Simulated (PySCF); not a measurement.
# Ways to converge the SCF of NaCd

Do solver options change the result for NaCd, or only the number of cycles?

Program: PySCF 2.14.0. Level of theory: each script names its method and basis. These are calculated values, not measurements.

7 further runs of the same task are left out: 1 for a known fault of the program, 6 that didn't finish.

## Step 1: Starting geometry

NaCd: 2 atoms, charge 0, spin multiplicity 2.

Bond lengths: Na1–Cd2 2.975 Å.

## Step 2: The run that the others are compared with

input.py reads:

```python
from pyscf import gto, scf, mp

mol = gto.M(
    atom='Na 0 0 0; Cd 0 0 2.975',
    basis='3-21g',
    charge=0,
    spin=1,
    symmetry=True,
    verbose=4,
)
mf = scf.UHF(mol)
mf.kernel()
mp.MP2(mf, frozen=15).kernel()
mf.dip_moment()
print('orbital energies (hartree):', [e[max(0, n-3):n+3].round(4) for e, n in zip(mf.mo_energy, mol.nelec)])
```

Run with:

```
> OMP_NUM_THREADS=1 python input.py
```

The log of this run is left out.

It gives: E(SCF) = -5600.682300 Eh, 12 cycles, E(MP2) − E(SCF) = -0.11078 Eh, ⟨S²⟩ = 0.805, μ = 0.25 D (of the SCF density).

No relativity is included for the heavy element. The bond length is a typed value, not an optimised one.

## Step 3: Initial guess sap

Variant 1 changes initial guess: minao → sap.

Edit input.py of step 2 so:

```diff
@@ -11,2 +11,3 @@
 mf = scf.UHF(mol)
+mf.init_guess = 'sap'
 mf.kernel()
```

Run with:

```
> OMP_NUM_THREADS=1 python input.py
```

The program printed, cut to the lines that bear on the results:

```text
[lines on the frontier levels of each cycle are left out]
PySCF version 2.14.0

[INPUT] verbose = 4
[INPUT] num. atoms = 2
[INPUT] num. electrons = 59
[INPUT] charge = 0
[INPUT] spin (= nelec alpha-beta = 2S) = 1
[INPUT] symmetry True subgroup None
[INPUT] Mole.unit = angstrom
[INPUT] Symbol           X                Y                Z      unit          X                Y                Z       unit  Magmom
[INPUT]  1 Na     0.000000000000   0.000000000000   0.000000000000 AA    0.000000000000   0.000000000000   0.000000000000 Bohr   0.0
[INPUT]  2 Cd     0.000000000000   0.000000000000   2.975000000000 AA    0.000000000000   0.000000000000   5.621935220581 Bohr   0.0

nuclear repulsion = 93.9178377700034
point group symmetry = Coov
symmetry origin: [0.         0.         4.57377781]
symmetry axis x: [1. 0. 0.]
symmetry axis y: [0. 1. 0.]
symmetry axis z: [0. 0. 1.]
num. orbitals of irrep A1 = 21
num. orbitals of irrep E1x = 11
num. orbitals of irrep E1y = 11
num. orbitals of irrep E2x = 3
num. orbitals of irrep E2y = 3
number of shells = 21
number of NR pGTOs = 108
number of NR cGTOs = 49
basis = 3-21g
ecp = {}

******** <class 'pyscf.scf.uhf_symm.SymAdaptedUHF'> ********
method = SymAdaptedUHF
initial guess = sap
damping factor = 0
level_shift factor = 0
DIIS = <class 'pyscf.scf.diis.CDIIS'>
diis_start_cycle = 1
diis_space = 8
diis_damp = 0
SCF conv_tol = 1e-09
SCF conv_tol_grad = None
SCF max_cycles = 50
direct_scf = True
direct_scf_tol = 1e-13
number electrons alpha = 30  beta = 29
Freeze 0 electrons in irreps []
    59 free electrons in irreps A1 E1x E1y E2x E2y
Set gradient conv threshold to 3.16228e-05
Initial guess from superposition of atomic potentials (doi:10.1021/acs.jctc.8b01089)
This is the Gaussian fit version as described in doi:10.1063/5.0004046.
Found SAP basis sapgrasplarge
init E= -5600.33726764162

cycle= 1 E= -5600.63235128884  delta_E= -0.295  |g|= 0.366  |ddm|= 1.07
cycle= 2 E= -5600.67059394033  delta_E= -0.0382  |g|= 0.189  |ddm|= 0.774
cycle= 3 E= -5600.68095048396  delta_E= -0.0104  |g|= 0.0141  |ddm|= 0.171
cycle= 4 E= -5600.68198254973  delta_E= -0.00103  |g|= 0.00607  |ddm|=  0.1
cycle= 5 E= -5600.68223580672  delta_E= -0.000253  |g|= 0.00248  |ddm|= 0.0562
cycle= 6 E= -5600.68228603895  delta_E= -5.02e-05  |g|= 0.00108  |ddm|= 0.0261
cycle= 7 E= -5600.68229710156  delta_E= -1.11e-05  |g|= 0.000431  |ddm|= 0.0152
cycle= 8 E= -5600.6822990092  delta_E= -1.91e-06  |g|= 0.000225  |ddm|= 0.00603
cycle= 9 E= -5600.68229969189  delta_E= -6.83e-07  |g|= 0.000114  |ddm|= 0.00351
cycle= 10 E= -5600.68229990589  delta_E= -2.14e-07  |g|= 3.14e-05  |ddm|= 0.00231
cycle= 11 E= -5600.68229991815  delta_E= -1.23e-08  |g|= 7.9e-06  |ddm|= 0.000561
cycle= 12 E= -5600.68229991861  delta_E= -4.52e-10  |g|= 2.69e-06  |ddm|= 0.000109
Extra cycle  E= -5600.68229991862  delta_E= -1.09e-11  |g|= 1.43e-06  |ddm|= 1.76e-05
converged SCF energy = -5600.68229991862  <S^2> = 0.80462999  2S+1 = 2.0539036

******** <class 'pyscf.mp.ump2.UMP2'> ********
nocc = (np.int64(15), np.int64(14)), nmo = (34, 34)
frozen orbitals 15
E(UMP2) = -5600.79307927635  E_corr = -0.11077935773088
E(SCS-UMP2) = -5600.78695322522  E_corr = -0.104653306600016
E_corr(same-spin) = -0.0326329877042772
E_corr(oppo-spin) = -0.0781463700266031
Dipole moment(X, Y, Z, Debye):  0.00000,  0.00000,  0.25204
orbital energies (hartree): [array([-0.7746, -0.2928, -0.1638,  0.0175,  0.0175,  0.0254]), array([-0.7741, -0.7739, -0.2791,  0.0234,  0.0294,  0.0294])]
```

Run time: 0.85 s. Hardware: 1 thread of Arm Neoverse V2, shared host.

Outcome: E(SCF) = -5600.682300 Eh (no change), 12 cycles, E(MP2) − E(SCF) = -0.11078 Eh, ⟨S²⟩ = 0.805, μ = 0.25 D (of the SCF density).

## Step 4: Convergence threshold 1e-16 hartree

Variant 2 changes convergence threshold: default → 1e-16 hartree.

Edit input.py of step 2 so:

```diff
@@ -11,2 +11,3 @@
 mf = scf.UHF(mol)
+mf.conv_tol = 1e-16
 mf.kernel()
```

Run with:

```
> OMP_NUM_THREADS=1 python input.py
```

The program printed:

```text
[lines on the frontier levels of each cycle are left out]
PySCF version 2.14.0

[INPUT] verbose = 4
[INPUT] num. atoms = 2
[INPUT] num. electrons = 59
[INPUT] charge = 0
[INPUT] spin (= nelec alpha-beta = 2S) = 1
[INPUT] symmetry True subgroup None
[INPUT] Mole.unit = angstrom
[INPUT] Symbol           X                Y                Z      unit          X                Y                Z       unit  Magmom
[INPUT]  1 Na     0.000000000000   0.000000000000   0.000000000000 AA    0.000000000000   0.000000000000   0.000000000000 Bohr   0.0
[INPUT]  2 Cd     0.000000000000   0.000000000000   2.975000000000 AA    0.000000000000   0.000000000000   5.621935220581 Bohr   0.0

nuclear repulsion = 93.9178377700034
point group symmetry = Coov
symmetry origin: [0.         0.         4.57377781]
symmetry axis x: [1. 0. 0.]
symmetry axis y: [0. 1. 0.]
symmetry axis z: [0. 0. 1.]
num. orbitals of irrep A1 = 21
num. orbitals of irrep E1x = 11
num. orbitals of irrep E1y = 11
num. orbitals of irrep E2x = 3
num. orbitals of irrep E2y = 3
number of shells = 21
number of NR pGTOs = 108
number of NR cGTOs = 49
basis = 3-21g
ecp = {}

******** <class 'pyscf.scf.uhf_symm.SymAdaptedUHF'> ********
method = SymAdaptedUHF
initial guess = minao
damping factor = 0
level_shift factor = 0
DIIS = <class 'pyscf.scf.diis.CDIIS'>
diis_start_cycle = 1
diis_space = 8
diis_damp = 0
SCF conv_tol = 1e-16
SCF conv_tol_grad = None
SCF max_cycles = 50
direct_scf = True
direct_scf_tol = 1e-13
number electrons alpha = 30  beta = 29
Freeze 0 electrons in irreps []
    59 free electrons in irreps A1 E1x E1y E2x E2y
Set gradient conv threshold to 1e-08
init E= -5589.80795634035

cycle= 1 E= -5600.66880236209  delta_E= -10.9  |g|= 0.194  |ddm|= 0.971
cycle= 2 E= -5600.67850738285  delta_E= -0.00971  |g|= 0.0874  |ddm|= 0.391
cycle= 3 E= -5600.68105340019  delta_E= -0.00255  |g|= 0.0105  |ddm|= 0.115
cycle= 4 E= -5600.68161384547  delta_E= -0.00056  |g|= 0.00651  |ddm|= 0.107
cycle= 5 E= -5600.68198748211  delta_E= -0.000374  |g|= 0.0041  |ddm|= 0.0951
cycle= 6 E= -5600.68224966586  delta_E= -0.000262  |g|= 0.00184  |ddm|= 0.0767
cycle= 7 E= -5600.68229843913  delta_E= -4.88e-05  |g|= 0.000418  |ddm|= 0.0361
cycle= 8 E= -5600.68229986317  delta_E= -1.42e-06  |g|= 8.46e-05  |ddm|= 0.00746
cycle= 9 E= -5600.68229991024  delta_E= -4.71e-08  |g|= 3.01e-05  |ddm|= 0.0017
cycle= 10 E= -5600.68229991602  delta_E= -5.78e-09  |g|= 1.31e-05  |ddm|= 0.000455
[... 28 lines of further cycles left out ...]
cycle= 39 E= -5600.68229991864  delta_E= 2.73e-12  |g|= 5.89e-10  |ddm|= 2.58e-09
cycle= 40 E= -5600.68229991865  delta_E= -1e-11  |g|= 5.26e-10  |ddm|= 2.02e-09
cycle= 41 E= -5600.68229991863  delta_E= 1.09e-11  |g|= 4.71e-10  |ddm|= 1.79e-09
cycle= 42 E= -5600.68229991865  delta_E= -1.46e-11  |g|= 4.21e-10  |ddm|= 1.6e-09
cycle= 43 E= -5600.68229991864  delta_E= 7.28e-12  |g|= 3.76e-10  |ddm|= 1.43e-09
cycle= 44 E= -5600.68229991864  delta_E= 5.46e-12  |g|= 3.37e-10  |ddm|= 1.27e-09
cycle= 45 E= -5600.68229991865  delta_E= -1.09e-11  |g|= 3.02e-10  |ddm|= 1.13e-09
cycle= 46 E= -5600.68229991864  delta_E= 1.09e-11  |g|= 2.72e-10  |ddm|= 9.91e-10
cycle= 47 E= -5600.68229991864  delta_E= -3.64e-12  |g|= 2.45e-10  |ddm|= 8.64e-10
cycle= 48 E= -5600.68229991864  delta_E=    0  |g|= 2.22e-10  |ddm|= 7.49e-10
Extra cycle  E= -5600.68229991863  delta_E= 7.28e-12  |g|= 1.44e-10  |ddm|= 2.56e-09
converged SCF energy = -5600.68229991863  <S^2> = 0.80463399  2S+1 = 2.0539075

******** <class 'pyscf.mp.ump2.UMP2'> ********
nocc = (np.int64(15), np.int64(14)), nmo = (34, 34)
frozen orbitals 15
E(UMP2) = -5600.79307915851  E_corr = -0.11077923987799
E(SCS-UMP2) = -5600.78695306968  E_corr = -0.104653151050083
E_corr(same-spin) = -0.0326330040040434
E_corr(oppo-spin) = -0.0781462358739462
Dipole moment(X, Y, Z, Debye):  0.00000,  0.00000,  0.25183
orbital energies (hartree): [array([-0.7746, -0.2928, -0.1638,  0.0175,  0.0175,  0.0254]), array([-0.7741, -0.7739, -0.2791,  0.0234,  0.0294,  0.0294])]
```

Run time: 1.2 s. Hardware: 1 thread of Arm Neoverse V2, shared host.

This run: E(SCF) = -5600.682300 Eh (no change), 48 cycles, E(MP2) − E(SCF) = -0.11078 Eh, ⟨S²⟩ = 0.805, μ = 0.25 D (of the SCF density).

## Step 5: Comparison

| run | E(SCF) (hartree) | from base (eV) | cycles | gap, α spin (eV) | SCF dipole (D) | after the SCF |
| --- | --- | --- | --- | --- | --- | --- |
| base | -5600.682300 | 0 | 12 | 4.93 | 0.25 | MP2 correlation -3.014 eV, core frozen |
| initial guess sap | -5600.682300 | 0.0000 | 12 | 4.93 | 0.25 | MP2 correlation -3.014 eV, core frozen |
| convergence threshold 1e-16 hartree | -5600.682300 | 0.0000 | 48 | 4.93 | 0.25 | MP2 correlation -3.014 eV, core frozen |

Wall time on 1 thread of Arm Neoverse V2, shared host, start-up included: base 0.94 s; initial guess sap 0.85 s; convergence threshold 1e-16 hartree 1.2 s.

Distance from each run's final energy (log10 hartree) by cycle:

| run | cycle 1 | cycle 2 | cycle 3 | cycle 5 | cycle 8 | cycle 12 |
| --- | --- | --- | --- | --- | --- | --- |
| base | -1.9 | -2.4 | -2.9 | -3.5 | -7.3 | -10.7 |
| initial guess sap | -1.3 | -1.9 | -2.9 | -4.2 | -6.0 | -11.0 |
| convergence threshold 1e-16 hartree | -1.9 | -2.4 | -2.9 | -3.5 | -7.3 | -10.4 |

In words: With initial guess sap or convergence threshold 1e-16 hartree the SCF ends at the base energy.
